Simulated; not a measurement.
# Sr3AgIrO6 (R-3c): electronic structure

What is the electronic structure of Sr3AgIrO6 (R-3c) at the cell found before?

Program: an electronic-structure code. Level of theory: DFT PBE, scalar-relativistic, plane waves, PAW. These are calculated values, not measurements.

**1. The starting structure**

The structure is trigonal, space group R-3c (No. 167). Conventional cell: a = 9.614 Å, b = 9.614 Å, c = 12.108 Å, α = 90.00°, β = 90.00°, γ = 120.00°. Sr (site symmetry 2) is surrounded by 8 O at 2.59 to 2.78 Å. Around Ag (site symmetry 32) lie 6 O at 2.47 Å. Around Ir (site symmetry -3) lie 6 O at 2.00 Å. O (site symmetry 1) is surrounded by 1 Ir at 2.00 Å and 1 Ag at 2.47 Å and 4 Sr at 2.59 to 2.78 Å.

Coordinates:

```xyz
22
Lattice="4.8071 2.7754 4.0359 -4.8071 2.7754 4.0359 0.0000 -5.5508 4.0359" Properties=species:S:1:pos:R:3 pbc="T T T"
Sr    1.3908   -2.7754    5.0448
Sr    1.7081    2.5922    5.0448
Sr   -1.3908    2.7754    7.0627
Sr   -3.0990    0.1832    5.0448
Sr    3.0990   -0.1832    7.0627
Sr   -1.7081   -2.5922    7.0627
Ag    0.0000    0.0000    3.0269
Ag    0.0000    0.0000    9.0807
Ir    0.0000    0.0000    6.0538
Ir    4.8071   -2.7754    8.0717
O    -3.1905    2.9591    5.2061
O    -0.9674   -4.2426    5.2061
O     4.1579    1.2835    5.2061
O     1.6166   -0.1838    4.8836
O    -0.6492    1.4919    4.8836
O    -0.9674   -1.3081    4.8836
O     3.1905   -2.9591    6.9015
O     0.9674    4.2426    6.9015
O    -4.1579   -1.2835    6.9015
O    -1.6166    0.1838    7.2240
O     0.9674    1.3081    7.2240
O     0.6492   -1.4919    7.2240
```

Starting moments: Ir 0.68, -0.68 μB.

**2. The electronic structure**

File input.yaml:

```yaml
crystal:
  lattice:
    - [4.807100362, 2.775380688, 4.0358564593]
    - [-4.807100362, 2.775380688, 4.0358564593]
    - [0.0, -5.5507613761, 4.0358564593]
  atoms:
    - { symbol: Sr, position: [0.3946612298, 0.1053388627, 0.7500000151] }
    - { symbol: Sr, position: [0.7500000151, 0.3946612298, 0.1053388627] }
    - { symbol: Sr, position: [0.6053387702, 0.8946611373, 0.2499999849] }
    - { symbol: Sr, position: [0.1053388627, 0.7500000151, 0.3946612298] }
    - { symbol: Sr, position: [0.8946611373, 0.2499999849, 0.6053387702] }
    - { symbol: Sr, position: [0.2499999849, 0.6053387702, 0.8946611373] }
    - { symbol: Ag, position: [0.249999972, 0.249999972, 0.249999972] }
    - { symbol: Ag, position: [0.750000028, 0.750000028, 0.750000028] }
    - { symbol: Ir, position: [0.5, 0.5, 0.5], spin: 0.68 }
    - { symbol: Ir, position: [1.0, 0.0, 1.0], spin: -0.68 }
    - { symbol: O, position: [0.2758335906, 0.9395386664, 0.0745805158] }
    - { symbol: O, position: [0.0745805158, 0.2758335906, 0.9395386664] }
    - { symbol: O, position: [0.9395386664, 0.0745805158, 0.2758335906] }
    - { symbol: O, position: [0.5604612447, 0.2241663622, 0.4254194275] }
    - { symbol: O, position: [0.4254194275, 0.5604612447, 0.2241663622] }
    - { symbol: O, position: [0.2241663622, 0.4254194275, 0.5604612447] }
    - { symbol: O, position: [0.7241664094, 0.0604613336, 0.9254194842] }
    - { symbol: O, position: [0.9254194842, 0.7241664094, 0.0604613336] }
    - { symbol: O, position: [0.0604613336, 0.9254194842, 0.7241664094] }
    - { symbol: O, position: [0.4395387553, 0.7758336378, 0.5745805725] }
    - { symbol: O, position: [0.7758336378, 0.5745805725, 0.4395387553] }
    - { symbol: O, position: [0.5745805725, 0.4395387553, 0.7758336378] }
basis:
  ecutwfc: 420
  ecutrho_ratio: 4
kpoints:
  mp_grid: { grid: [4, 4, 4] }
  band_path:
    path:
      - [[0.0, 0.0, 0.0], [0.5, 0.5, 0.5], [0.51806348, 0.48193652, 0.5]]
      - [[0.5, -0.48193652, 0.48193652], [0.5, 0.0, 0.0], [0.0, 0.0, 0.0], [0.49096826, -0.49096826, 0.0]]
      - [[0.50903174, 0.0, 0.49096826], [0.5, 0.0, 0.5], [0.0, 0.0, 0.0]]
    npoints: 10
hamiltonian:
  xc: pbe
scf:
  occupations: { method: gaussian, width: 0.05 }
  lower_state_search: "off"
  n_extra_bands: 68
output:
  forces: true
  stress: true
  eigenvalues: true
  populations: true
  dos: { projected: true, de: 0.02, nscf_kmesh: { grid: [6, 6, 6] } }
  bader: false
magnetization:
  spin_polarized: true
checkpoint:
  read: start.run
  write: ck
  compress: false
  write_wavefunctions: false
  write_every: 100000
```

start.run is the folder with the converged state of an earlier run on this cell.

Launch:

```
$ dft run input.yaml --threads 8 --pin off --max-ram 22528MiB --backend cpu --events-out ev --progress --plain --runs-dir out
```

Before running it: what results should come out? Wanted: pressure; gap; states at the Fermi level; spin moments in spheres.

The runs gave:

```
                 quantity                                                                    value
                 pressure                                                                -0.02 GPa
                      gap                                                             none (metal)
states at the Fermi level  about 9.4 (mean within 0.5 eV; 3.4 at the level itself) per eV per cell
  spin moments in spheres                                         Ir 0.62, -0.62; O -0.08, 0.08 μB
```

**Reading.** Only this one magnetic order is considered here. Bands cross the Fermi level, so it is a metal at this level; the largest share of the states at the Fermi level is Ir 5d (49 % of the projected weight, then O 2p with 44 %). A measured lattice constant a of Sr3AgIrO6 is 9.5996 Å (300 K; “Single crystal growth and magnetism of Sr3NaIrO6 and Sr3AgIrO6: tracking the J = 0 ground state of Ir5+”, 2022, arxiv:2210.13828); the calculated 9.614 Å misses it by +0.2 %. The calculation is for 0 K without zero-point motion. A measured lattice constant c of Sr3AgIrO6 is 11.9032 Å (300 K; “Single crystal growth and magnetism of Sr3NaIrO6 and Sr3AgIrO6: tracking the J = 0 ground state of Ir5+”, 2022, arxiv:2210.13828); the calculated 12.108 Å misses it by +1.7 %. Spin–orbit coupling is left out, though the cell holds Ir; in elements this heavy it can shift levels and gaps by tenths of an eV.

**Sources of the measured values.**

From “Single crystal growth and magnetism of Sr3NaIrO6 and Sr3AgIrO6: tracking the J = 0 ground state of Ir5+”, 2022, arxiv:2210.13828, for a bulk crystal of Sr3AgIrO6 at 300 K: lattice constant a 9.5996 ± 0.0003 Å; lattice constant c 11.9032 ± 0.0006 Å.

Timing: a run of the calculation behind this (22 atoms in its input, 3 SCF iterations) took 78 s on 8 threads of Intel Xeon at 2.7 GHz, with a peak memory of 5 GiB. The host was shared, and the program was a development build.
